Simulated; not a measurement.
# TiBe12: candidate structures, part 2 of 3

Aim: relax 2 candidate structures of TiBe12 by the same steps and rank them by energy.

DFT PBE, scalar-relativistic, plane waves, PAW. The steps go on from the part before.

### 3 The relaxation (candidate A)

File input.yaml:

```yaml
crystal:
  lattice:
    - [-3.6622526575, 3.6622526575, 2.081838585]
    - [3.6622526575, -3.6622526575, 2.081838585]
    - [3.6622526575, 3.6622526575, -2.081838585]
  atoms:
    - { symbol: Ti, position: [0.0, 0.0, 0.0] }
    - { symbol: Be, position: [0.0, 0.0, 0.5] }
    - { symbol: Be, position: [0.5, 0.5, 0.5] }
    - { symbol: Be, position: [0.0, 0.5, 0.0] }
    - { symbol: Be, position: [0.5, 0.0, 0.0] }
    - { symbol: Be, position: [0.35078321, 0.0, 0.35078321] }
    - { symbol: Be, position: [0.64921679, 0.0, 0.64921679] }
    - { symbol: Be, position: [0.0, 0.64921679, 0.64921679] }
    - { symbol: Be, position: [0.0, 0.35078321, 0.35078321] }
    - { symbol: Be, position: [0.28293362, 0.5, 0.78293362] }
    - { symbol: Be, position: [0.71706638, 0.5, 0.21706638] }
    - { symbol: Be, position: [0.5, 0.71706638, 0.21706638] }
    - { symbol: Be, position: [0.5, 0.28293362, 0.78293362] }
basis:
  ecutwfc: 420
kpoints:
  mp_grid: { grid: [10, 10, 10] }
hamiltonian:
  xc: pbe
scf:
  occupations: { method: gaussian, width: 0.1 }
output:
  forces: true
  stress: true
  eigenvalues: true
relax:
  adjacent_minimum: "off"
  f_tol: 0.01
  max_steps: 80
  cell: { stress_tol: 0.05 }
```

Run with:

```bash
$ dft run input.yaml --threads 1 --pin off --max-ram 2560MiB --backend cpu --events-out ev --progress --plain --runs-dir out
```

Output:

```text
Warning: RAYON_NUM_THREADS=1 ignored (pool sized by the plan → 1); use --threads N
Engine: dft, aarch64-unknown-linux-gnu
Pseudopotentials: kind: paw
Pseudopotential: Ti, paw, valence charge 12, recommended cutoff 420 eV (normal), Ti.paw
Pseudopotential: Be, paw, valence charge 2, recommended cutoff 420 eV (normal), Be.paw
Functional definition: PBE
  parameter kappa = 0.804
  parameter beta = 0.06672455060314922
  exchange = pbe_x(kappa = kappa, mu = beta*pi^2/3)
  correlation = pbe_c(beta = beta)
Crystal: 13 atoms, lattice volume = 111.687 Å³
Basis set: ecut = 420 eV, 2199 PW (Γ), exchange–correlation on 80×80×80 points (8 copies of the dense FFT grid, shifted against one another)
Bands: 31, of which v1, the nominal top of the filled ones, is band 18 counted from 1 (17 counted from 0)
Symmetry: 16 space group operations
Space group: I4/mmm (ITA 139), of the structure as read, at distance tolerance 4.8e-5 Å
k-points: 102 of 1000
Non-local potential: Ti, projectors of the file, l = 0: 3, l = 1: 2, l = 2: 3, l = 3: 1
Non-local potential: Be, projectors of the file, l = 0: 2, l = 1: 2, l = 2: 1
PAW form: soft (Blöchl's): semilocal exchange-correlation on the pseudo side does not see the compensation charge
PAW one-centre angular grid: Ti, 590 points (default); XC on 64 Gauss nodes
PAW one-centre angular grid: Be, 110 points (default); XC on 64 Gauss nodes
Initial density: superposition of atomic densities (neutral atoms: chi_scale 0, normalization atom), corrected by the library's trained network
Initial wavefunctions: pseudopotential atomic-orbital guess
Functional: x = pbe(κ = 0.804, μ = 0.2195149727645171), c = pbe(β = 0.06672455060314922)
SCF iter   1: F=—  HF=-3614.737970 eV  |F-HF|=—  |Δ(HF+E_count)|=         —  Δρ=5.57e-3  dr2=8.32e-2  ethr=1.77e-3  ⟨swp⟩=7.9  Hψ=19129  notcnv=0  defer=110
preconditioner: auto → Kerker (q_TF=auto, 2.259 Å⁻¹)  [metal: Δε(μ)=0.016 eV  Ē_g=7.901 eV  σ=0.100 eV  W_gap=0.09  n_scr=16 (ndim 8)  ℏωp=18.6 eV  f_vac=0.000  D(μ)=2.96/eV (n_scr^D=16)]
SCF iter   2: F=—  HF=-3614.729700 eV  |F-HF|=—  |Δ(HF+E_count)|=   8.27e-3  Δρ=3.06e-3  dr2=2.72e-2  ethr=2.31e-4  ⟨swp⟩=1.0  Hψ=3978  notcnv=0  defer=142
SCF iter   3: F=—  HF=-3614.726568 eV  |F-HF|=—  |Δ(HF+E_count)|=   3.13e-3  Δρ=3.53e-4  dr2=1.44e-4  ethr=7.54e-5  ⟨swp⟩=1.6  Hψ=2686  notcnv=0  defer=142
SCF iter   4: F=—  HF=-3614.726552 eV  |F-HF|=—  |Δ(HF+E_count)|=   1.53e-5  Δρ=7.04e-5  dr2=1.22e-5  ethr=4.01e-7  ⟨swp⟩=2.4  Hψ=3835  notcnv=0  defer=142
SCF iter   5: F=—  HF=-3614.726371 eV  |F-HF|=—  |Δ(HF+E_count)|=   1.81e-4  Δρ=1.28e-5  dr2=2.51e-7  ethr=3.39e-8  ⟨swp⟩=2.1  Hψ=3448  notcnv=0  defer=142
SCF iter   6: F=-3614.726371 eV  HF=-3614.726371 eV  |F-HF|=1.22e-9  |Δ(HF+E_count)|=   6.83e-8  Δρ=1.94e-6  dr2=4.27e-9  ethr=2.78e-10  ⟨swp⟩=9.0  Hψ=13651  notcnv=0
SCF 1 converged in 6 iterations: F = -3614.726371 eV  dr2 = 4.27e-9
relax step   1: F+E_penalty+E_count = -3614.72637093 eV  Δ(F+E_penalty+E_count) = +0.000e0 eV  max|allowed force component| = 4.049e-2 eV/Å  Δτ_max = 0.0000 Å  P = -0.354 GPa  Ω = 111.687 Å³  (6 SCF iters, dr2 threshold 1.00e-7 eV, accepted)
Crystal: 13 atoms, lattice volume = 111.484 Å³
Initial density: handed on by an earlier stage of this run
Initial wavefunctions: those handed on with the density
iter 1 solved again at ethr=6.05e-6 eV; its pass at ethr=3.10e-3 eV (dr2=2.18e-3 eV) is discarded
SCF iter   1: F=—  HF=-3614.729904 eV  |F-HF|=—  |Δ(HF+E_count)|=         —  Δρ=8.18e-4  dr2=2.12e-3  ethr=6.05e-6  ⟨swp⟩=2.2  Hψ=14782  notcnv=0
preconditioner: auto → Kerker (q_TF=auto, 2.260 Å⁻¹)  [metal: Δε(μ)=0.011 eV  Ē_g=7.888 eV  σ=0.100 eV  W_gap=0.06  n_scr=16 (ndim 8)  ℏωp=18.6 eV  f_vac=0.000  D(μ)=2.94/eV (n_scr^D=16)]
SCF iter   2: F=—  HF=-3614.729719 eV  |F-HF|=—  |Δ(HF+E_count)|=   1.85e-4  Δρ=4.30e-4  dr2=6.33e-4  ethr=5.90e-6  ⟨swp⟩=1.0  Hψ=3162  notcnv=0
SCF iter   3: F=—  HF=-3614.729443 eV  |F-HF|=—  |Δ(HF+E_count)|=   2.76e-4  Δρ=4.02e-5  dr2=2.29e-6  ethr=1.76e-6  ⟨swp⟩=1.0  Hψ=3162  notcnv=0
iter 4 did not close the SCF: its close was put off for the readings that it lacked (scf_convergence_deferred on its scf_iter line)
SCF iter   4: F=-3614.729442 eV  HF=-3614.729442 eV  |F-HF|=9.65e-8  |Δ(HF+E_count)|=   1.17e-6  Δρ=1.05e-5  dr2=1.50e-7  ethr=6.37e-9  ⟨swp⟩=2.5  Hψ=4176  notcnv=0
iter 5 did not close the SCF: its close was put off for the readings that it lacked (scf_convergence_deferred on its scf_iter line)
SCF iter   5: F=-3614.729442 eV  HF=-3614.729442 eV  |F-HF|=1.01e-9  |Δ(HF+E_count)|=   3.50e-8  Δρ=1.44e-6  dr2=2.10e-9  ethr=4.16e-10  ⟨swp⟩=2.5  Hψ=4704  notcnv=0
SCF iter   6: F=-3614.729442 eV  HF=-3614.729442 eV  |F-HF|=1.96e-11  |Δ(HF+E_count)|=  8.09e-11  Δρ=2.69e-7  dr2=6.10e-11  ethr=5.84e-12  ⟨swp⟩=2.0  Hψ=9706  notcnv=0
the search or the solves at the SCF's close seem to have found levels that the self-consistency loop had missed (the run counts 1). By its estimate they hold under 1e-12 electrons; where the run keeps them, the occupations were computed again with them
SCF 2 converged in 6 iterations: F = -3614.729442 eV  dr2 = 6.10e-11
relax step   2: F+E_penalty+E_count = -3614.72944172 eV  Δ(F+E_penalty+E_count) = -3.071e-3 eV  max|allowed force component| = 1.933e-2 eV/Å  Δτ_max = 0.0032 Å  P = -0.166 GPa  Ω = 111.484 Å³  energy of the carried Pulay correction = +4.555e-5 eV  (6 SCF iters, dr2 threshold 1.30e-6 eV, accepted)
Crystal: 13 atoms, lattice volume = 111.369 Å³
iter 1 solved again at ethr=1.06e-6 eV; its pass at ethr=3.10e-3 eV (dr2=3.81e-4 eV) is discarded
SCF iter   1: F=—  HF=-3614.729868 eV  |F-HF|=—  |Δ(HF+E_count)|=         —  Δρ=3.20e-4  dr2=3.83e-4  ethr=1.06e-6  ⟨swp⟩=1.0  Hψ=11191  notcnv=0
preconditioner: auto → Kerker (q_TF=auto, 2.260 Å⁻¹)  [metal: Δε(μ)=0.011 eV  Ē_g=7.891 eV  σ=0.100 eV  W_gap=0.06  n_scr=16 (ndim 8)  ℏωp=18.6 eV  f_vac=0.000  D(μ)=2.94/eV (n_scr^D=16)]
SCF iter   2: F=—  HF=-3614.729838 eV  |F-HF|=—  |Δ(HF+E_count)|=   2.98e-5  Δρ=1.69e-4  dr2=1.17e-4  ethr=1.06e-6  ⟨swp⟩=1.0  Hψ=3162  notcnv=0
SCF iter   3: F=—  HF=-3614.729822 eV  |F-HF|=—  |Δ(HF+E_count)|=   1.62e-5  Δρ=1.44e-5  dr2=2.86e-7  ethr=3.26e-7  ⟨swp⟩=1.0  Hψ=3162  notcnv=0
SCF iter   4: F=—  HF=-3614.729622 eV  |F-HF|=—  |Δ(HF+E_count)|=   2.00e-4  Δρ=3.24e-6  dr2=1.56e-8  ethr=2.19e-10  ⟨swp⟩=3.5  Hψ=10977  notcnv=0
iter 5 did not close the SCF: its close was put off for the readings that it lacked (scf_convergence_deferred on its scf_iter line)
SCF iter   5: F=-3614.729622 eV  HF=-3614.729622 eV  |F-HF|=9.19e-11  |Δ(HF+E_count)|=   3.43e-9  Δρ=4.52e-7  dr2=2.17e-10  ethr=4.33e-11  ⟨swp⟩=2.3  Hψ=4230  notcnv=0
SCF iter   6: F=-3614.729622 eV  HF=-3614.729622 eV  |F-HF|=7.28e-12  |Δ(HF+E_count)|=  3.46e-11  Δρ=8.34e-8  dr2=1.14e-11  ethr=1.00e-12  ⟨swp⟩=1.0  Hψ=6748  notcnv=0
SCF 3 converged in 6 iterations: F = -3614.729622 eV  dr2 = 1.14e-11
relax step   3: F+E_penalty+E_count = -3614.72962246 eV  Δ(F+E_penalty+E_count) = -1.807e-4 eV  max|allowed force component| = 5.660e-3 eV/Å  Δτ_max = 0.0016 Å  P = -0.039 GPa  Ω = 111.369 Å³  energy of the carried Pulay correction = +7.115e-5 eV  (6 SCF iters, dr2 threshold 7.87e-8 eV, accepted)
Crystal: 13 atoms, lattice volume = 111.334 Å³
Basis set: ecut = 420 eV, 2175 PW (Γ), exchange–correlation on 80×80×80 points (8 copies of the dense FFT grid, shifted against one another)
iter 1 solved again at ethr=1.16e-7 eV; its pass at ethr=3.10e-3 eV (dr2=4.18e-5 eV) is discarded
SCF iter   1: F=—  HF=-3614.729848 eV  |F-HF|=—  |Δ(HF+E_count)|=         —  Δρ=1.07e-4  dr2=4.20e-5  ethr=1.16e-7  ⟨swp⟩=1.0  Hψ=11198  notcnv=0
preconditioner: auto → Kerker (q_TF=auto, 2.260 Å⁻¹)  [metal: Δε(μ)=0.010 eV  Ē_g=7.892 eV  σ=0.100 eV  W_gap=0.06  n_scr=16 (ndim 8)  ℏωp=18.6 eV  f_vac=0.000  D(μ)=2.94/eV (n_scr^D=16)]
SCF iter   2: F=—  HF=-3614.729646 eV  |F-HF|=—  |Δ(HF+E_count)|=   2.02e-4  Δρ=5.71e-5  dr2=1.29e-5  ethr=1.16e-7  ⟨swp⟩=1.0  Hψ=3162  notcnv=0
SCF iter   3: F=—  HF=-3614.729644 eV  |F-HF|=—  |Δ(HF+E_count)|=   2.55e-6  Δρ=5.27e-6  dr2=4.47e-8  ethr=3.58e-8  ⟨swp⟩=1.1  Hψ=3170  notcnv=0
SCF iter   4: F=—  HF=-3614.729644 eV  |F-HF|=—  |Δ(HF+E_count)|=   4.89e-8  Δρ=1.11e-6  dr2=2.17e-9  ethr=1.24e-10  ⟨swp⟩=2.1  Hψ=4149  notcnv=0
iter 5 did not close the SCF: its close was put off for the readings that it lacked (scf_convergence_deferred on its scf_iter line)
SCF iter   5: F=-3614.729644 eV  HF=-3614.729644 eV  |F-HF|=6.37e-12  |Δ(HF+E_count)|=  4.92e-10  Δρ=1.57e-7  dr2=2.31e-11  ethr=6.04e-12  ⟨swp⟩=2.3  Hψ=4414  notcnv=0
SCF iter   6: F=-3614.729644 eV  HF=-3614.729644 eV  |F-HF|=4.55e-13  |Δ(HF+E_count)|=  5.00e-12  Δρ=2.99e-8  dr2=1.25e-12  ethr=1.00e-12  ⟨swp⟩=1.2  Hψ=6848  notcnv=0
SCF 4 converged in 6 iterations: F = -3614.729644 eV  dr2 = 1.25e-12
relax step   4: F+E_penalty+E_count = -3614.72964358 eV  Δ(F+E_penalty+E_count) = -2.112e-5 eV  max|allowed force component| = 1.306e-4 eV/Å  Δτ_max = 0.0007 Å  P = +0.001 GPa  Ω = 111.334 Å³  energy of the carried Pulay correction = +7.906e-5 eV  (6 SCF iters, dr2 threshold 6.71e-9 eV, accepted)
Initial wavefunctions: pseudopotential atomic-orbital guess (no wavefunctions were taken with the density)
iter 1 solved again at ethr=8.69e-7 eV; its pass at ethr=3.10e-3 eV (dr2=3.13e-4 eV) is discarded
SCF iter   1: F=—  HF=-3614.729774 eV  |F-HF|=—  |Δ(HF+E_count)|=         —  Δρ=4.62e-6  dr2=3.63e-9  ethr=8.69e-7  ⟨swp⟩=2.2  Hψ=25232  notcnv=0
eigensolver tolerance schedule: the retry pair's looser diagonalisation over-reported the residual by 86193.35 of it (diagonalisation noise at an unbounded share of the residual, at the tolerance the schedule requests for it); recorded, not acted on — ethr = c·dr2/N_el stays at c = 1.0e-1
SCF iter   2: F=—  HF=-3614.729576 eV  |F-HF|=—  |Δ(HF+E_count)|=   1.98e-4  Δρ=2.48e-6  dr2=9.14e-10  ethr=1.01e-11  ⟨swp⟩=2.8  Hψ=5574  notcnv=0
SCF iter   3: F=—  HF=-3614.729576 eV  |F-HF|=—  |Δ(HF+E_count)|=   3.45e-9  Δρ=9.64e-7  dr2=1.42e-10  ethr=2.54e-12  ⟨swp⟩=2.0  Hψ=4941  notcnv=0
iter 4 did not close the SCF: its close was put off for the readings that it lacked (scf_convergence_deferred on its scf_iter line)
SCF iter   4: F=-3614.729576 eV  HF=-3614.729576 eV  |F-HF|=0.00e0  |Δ(HF+E_count)|=  6.37e-10  Δρ=5.80e-8  dr2=2.34e-12  ethr=1.00e-12  ⟨swp⟩=2.0  Hψ=4884  notcnv=0
iter 5 did not close the SCF: its close was put off for the readings that it lacked (scf_convergence_deferred on its scf_iter line)
SCF iter   5: F=-3614.729576 eV  HF=-3614.729576 eV  |F-HF|=4.55e-13  |Δ(HF+E_count)|=  1.82e-12  Δρ=1.87e-8  dr2=5.40e-13  ethr=1.00e-12  ⟨swp⟩=1.0  Hψ=3162  notcnv=0
iter 6 did not close the SCF: its close was put off for the readings that it lacked (scf_convergence_deferred on its scf_iter line)
SCF iter   6: F=-3614.729576 eV  HF=-3614.729576 eV  |F-HF|=9.09e-13  |Δ(HF+E_count)|=  4.55e-13  Δρ=8.75e-9  dr2=1.23e-13  ethr=1.00e-12  ⟨swp⟩=1.0  Hψ=3162  notcnv=0
iter 7 did not close the SCF: its close was put off for the readings that it lacked (scf_convergence_deferred on its scf_iter line)
SCF iter   7: F=-3614.729576 eV  HF=-3614.729576 eV  |F-HF|=1.36e-12  |Δ(HF+E_count)|=  9.09e-13  Δρ=4.02e-9  dr2=2.62e-14  ethr=1.00e-12  ⟨swp⟩=1.0  Hψ=3162  notcnv=0
SCF iter   8: F=-3614.729576 eV  HF=-3614.729576 eV  |F-HF|=4.55e-13  |Δ(HF+E_count)|=  4.55e-13  Δρ=7.27e-10  dr2=9.62e-16  ethr=1.00e-12  ⟨swp⟩=1.2  Hψ=6916  notcnv=0
SCF 5 converged in 8 iterations: F = -3614.729576 eV  dr2 = 9.62e-16
relax step   5: F+E_penalty+E_count = -3614.72957635 eV  Δ(F+E_penalty+E_count) = +6.723e-5 eV  max|allowed force component| = 1.331e-4 eV/Å  Δτ_max = 0.0000 Å  P = +0.000 GPa  Ω = 111.334 Å³  stress off target by 3.18e-3 GPa  SCF on the basis re-selected at this cell (its energy is not comparable with the rows above)  (8 SCF iters)
basis re-selected at this cell: Δ(F+E_penalty+E_count) = +6.723e-5 eV, ΔP = -0.001 GPa vs the last step (what re-selecting the basis moved, of the pressure what is left beyond the Pulay correction that the steps carried, after the strain that the cell walked since its last selection, with what the two solves' SCF thresholds leave and, on support functions, any second-order correction that the steps lacked; it is no measure of the basis error at this ecutwfc). This SCF's stress stands 3.18e-3 GPa from its target on what of the cell is left free (relax.cell.stress_tol is 5.00e-2 GPa) and its largest allowed force component is 1.33e-4 eV/Å (relax.f_tol is 1.00e-2 eV/Å): within both
SCF converged after 8 iterations
Free energy (F): -3614.729576 eV
Harris-Foulkes:  -3614.729576 eV  (|F-HF|=4.55e-13)
Internal energy: -3614.714866 eV  (E = F + TS)
E sigma→0 (E₀):  -3614.722221 eV
Entropy (-TS):   -0.014710 eV (-1.132 meV/atom)
Fermi energy:    8.405257 eV
--- Per-component energies (eV) ---
  E_band       = -121.486652
  E_kinetic    = 524.242741
  E_local      = -1246.963260  (includes V_loc(G=0)·N_el)
  E_nonlocal   = 62.439671
  E_hartree    = 549.733952
  E_xc         = -335.696114
  E_vxc        = -372.711450  (∫ρ·V_xc dr)
  E_paw        = -1762.673116  (= ΣΔE_a)
  E_vpaw       = -187.962381  (= ΣTr[D̂ρ^β])
  E_aug_tail   = 0.000124  (compensation charges beyond the density's cutoff)
  E_ewald      = -1405.798864
  E_smearing   = -0.014710  (= −TS)
  E_closure    = 0.000000  (closes the sum)
  Σ components = -3614.729576   (vs F -3614.729576, Δ=0.00e0)
--- Forces (eV/Å), atoms counted from 1 ---
  atom   1  Ti    -0.00000000     0.00000000     0.00000000
  atom   2  Be    -0.00000000    -0.00000000    -0.00000000
  atom   3  Be    -0.00000000     0.00000000     0.00000000
  atom   4  Be     0.00000000     0.00000000     0.00000000
  atom   5  Be     0.00000000     0.00000000    -0.00000000
  atom   6  Be    -0.00000000    -0.00012730     0.00000000
  atom   7  Be     0.00000000     0.00012730    -0.00000000
  atom   8  Be     0.00012730     0.00000000     0.00000000
  atom   9  Be    -0.00012730     0.00000000    -0.00000000
  atom  10  Be     0.00000000    -0.00013309    -0.00000000
  atom  11  Be    -0.00000000     0.00013309     0.00000000
  atom  12  Be     0.00013309     0.00000000    -0.00000000
  atom  13  Be    -0.00013309     0.00000000     0.00000000
  max |Σ_I F_I| component: 5.20e-18 eV/Å
--- Stress (GPa, compression-positive) ---
        0.002145      -0.000000      -0.000000
       -0.000000       0.002145       0.000000
       -0.000000      -0.000000      -0.003182
  P = ⅓ Tr σ = 0.0004 GPa (0.004 kbar)
--- Band table (eV; the first three rows and the last of 102) ---
  k-point 0: bands = ["-48.2039", "-24.5091", "-24.4664", "-24.4664", "-1.8055", "1.6305", "2.4444", "2.4444", "3.0145", "5.1049", "5.1049", "5.3855", "5.9153", "5.9153", "6.3435", "6.3435", "6.5346", "6.6655", "7.2846", "8.6180", "10.1830", "11.0953", "11.0953", "11.6876", "13.3899", "13.9743", "14.1706", "14.3446", "14.8540", "15.1040", "15.1341"]
  k-point 1: bands = ["-48.2039", "-24.5091", "-24.4664", "-24.4664", "-1.7632", "1.3701", "2.3460", "2.4709", "3.4755", "4.9329", "4.9448", "5.2586", "5.8297", "5.8321", "6.3313", "6.5485", "6.7245", "6.9476", "7.2820", "8.6556", "10.1968", "10.9987", "11.1876", "11.8295", "13.3877", "13.7259", "13.9378", "13.9398", "14.7673", "15.0369", "15.2615"]
  k-point 2: bands = ["-48.2039", "-24.5090", "-24.4663", "-24.4663", "-1.6371", "0.8270", "2.4060", "2.5482", "4.2462", "4.5675", "4.5865", "5.0368", "5.6512", "5.7528", "6.3000", "7.0016", "7.0967", "7.2752", "7.4912", "8.7592", "10.1741", "10.7111", "11.4564", "12.2151", "12.8860", "13.3199", "13.5723", "13.8208", "14.5312", "14.8070", "15.3339"]
  k-point 101: bands = ["-48.2039", "-24.5090", "-24.4663", "-24.4663", "-0.0707", "0.1966", "0.1966", "1.0990", "4.4572", "4.7599", "5.1584", "6.1271", "6.4155", "6.5524", "6.5524", "7.0537", "7.1250", "9.2429", "9.2429", "10.5800", "10.5800", "11.3452", "11.3452", "11.4196", "11.4461", "11.4807", "12.2696", "12.5020", "12.8344", "12.8344", "12.9055"]
--- Relaxed structure (4 steps of the walk, 4 accepted, 1 SCFs on fresh bases) ---
  F+E_penalty+E_count = -3614.72957635 eV   max|allowed force component| = 1.331e-4 eV/Å   (the final SCF, on the basis selected at the relaxed cell)
  cell:  # Å, volume = 111.3339 Å³
    - [-3.6653737994609914, 3.6653737994609914, 2.0717185998477428]
    - [3.6653737994609914, -3.6653737994609914, 2.0717185998477428]
    - [3.6653737994609914, 3.6653737994609914, -2.0717185998477428]
  atoms:
    - { symbol: Ti, position: [-1.1386457313843807e-21, -6.831874388306319e-21, -7.9705201196907e-21] }
    - { symbol: Be, position: [-2.7755575615628914e-17, -2.7755575615628914e-17, 0.49999999999999994] }
    - { symbol: Be, position: [0.5, 0.5, 0.49999999999999994] }
    - { symbol: Be, position: [2.7755575615628914e-17, 0.5, 0.0] }
    - { symbol: Be, position: [0.5, 2.7755575615628914e-17, 0.0] }
    - { symbol: Be, position: [0.35124392420988404, -6.831874388306284e-21, 0.35124392420988404] }
    - { symbol: Be, position: [0.6487560757901158, -6.831874388306276e-21, 0.6487560757901158] }
    - { symbol: Be, position: [-1.1386457313843844e-21, 0.6487560757901158, 0.6487560757901158] }
    - { symbol: Be, position: [-1.1386457313843822e-21, 0.35124392420988404, 0.35124392420988404] }
    - { symbol: Be, position: [0.2822784365156259, 0.49999999999999994, 0.7822784365156259] }
    - { symbol: Be, position: [0.7177215634843741, 0.5, 0.21772156348437408] }
    - { symbol: Be, position: [0.5, 0.7177215634843741, 0.21772156348437408] }
    - { symbol: Be, position: [0.49999999999999994, 0.2822784365156259, 0.7822784365156259] }
```

It took 2.4 min on 1 thread of Arm Neoverse V1, shared host; peak memory 0.58 GiB.

Step by step:

```
step  E - E(step 1) (eV/cell)  largest force component (eV/Å)  pressure (GPa)  volume (Å³)
   1                   0.0000                          0.0405           -0.35       111.69
   2                  -0.0031                          0.0193           -0.17       111.48
   3                  -0.0033                          0.0057           -0.04       111.37
   4                  -0.0033                          0.0001            0.00       111.33
   5                  -0.0032                          0.0001            0.00       111.33
```

Step 1 is the start. Step 5 repeats the geometry before it on a plane-wave basis chosen anew for that cell, so its energy need not be comparable with the rows above.

Lengths and angles in the start's conventional setting:

|  | before | after | change |
| --- | --- | --- | --- |
| a (Å) | 7.325 | 7.331 | +0.1 % |
| b (Å) | 7.325 | 7.331 | +0.1 % |
| c (Å) | 4.164 | 4.143 | -0.5 % |
| volume (Å³/atom) | 8.59 | 8.56 | -0.3 % |
| shortest distance (Å) | 2.082 | 2.072 | -0.5 % |
| space group (0.01 Å) | I4/mmm | I4/mmm | same |

The run keeps the 16 symmetry operations of the start, so it could not have lowered the symmetry.

### 4 Candidate B: structure listed in a database for this formula (P6/mmm, No. 191)

It takes space group P6/mmm (No. 191, hexagonal). Conventional cell: a = 4.229 Å, b = 4.229 Å, c = 7.329 Å, α = 90.00°, β = 90.00°, γ = 120.00°. Ti (site symmetry 6/mmm) is surrounded by 20 Be at 2.44 to 2.75 Å. Be (site symmetry -6m2) is surrounded by 9 Be at 2.14 to 2.44 Å and 3 Ti at 2.44 Å. Be (site symmetry -6m2) has 9 Be at 2.26 to 2.44 Å as nearest neighbours. Around Be (site symmetry 6mm) lie 7 Be at 2.24 to 2.25 Å and 1 Ti at 2.55 Å. Be (site symmetry 2mm) is surrounded by 10 Be at 2.11 to 2.26 Å.

```cif
data_structure
_symmetry_space_group_name_H-M 'P 1'
_symmetry_Int_Tables_number 1
_cell_length_a 4.2288
_cell_length_b 4.2288
_cell_length_c 7.3291
_cell_angle_alpha 90.000
_cell_angle_beta 90.000
_cell_angle_gamma 120.000
_cell_volume 113.51
loop_
_atom_site_label
_atom_site_type_symbol
_atom_site_fract_x
_atom_site_fract_y
_atom_site_fract_z
_atom_site_occupancy
Ti1 Ti 0.00000 0.00000 0.00000 1
Be1 Be 0.66667 0.33333 0.00000 1
Be2 Be 0.33333 0.66667 0.00000 1
Be3 Be 0.66667 0.33333 0.50000 1
Be4 Be 0.33333 0.66667 0.50000 1
Be5 Be 0.00000 0.00000 0.34749 1
Be6 Be 0.00000 0.00000 0.65251 1
Be7 Be 0.00000 0.50000 0.24056 1
Be8 Be 0.50000 0.00000 0.24056 1
Be9 Be 0.50000 0.50000 0.24056 1
Be10 Be 0.00000 0.50000 0.75944 1
Be11 Be 0.50000 0.00000 0.75944 1
Be12 Be 0.50000 0.50000 0.75944 1
```

[end of part 2 of 3]
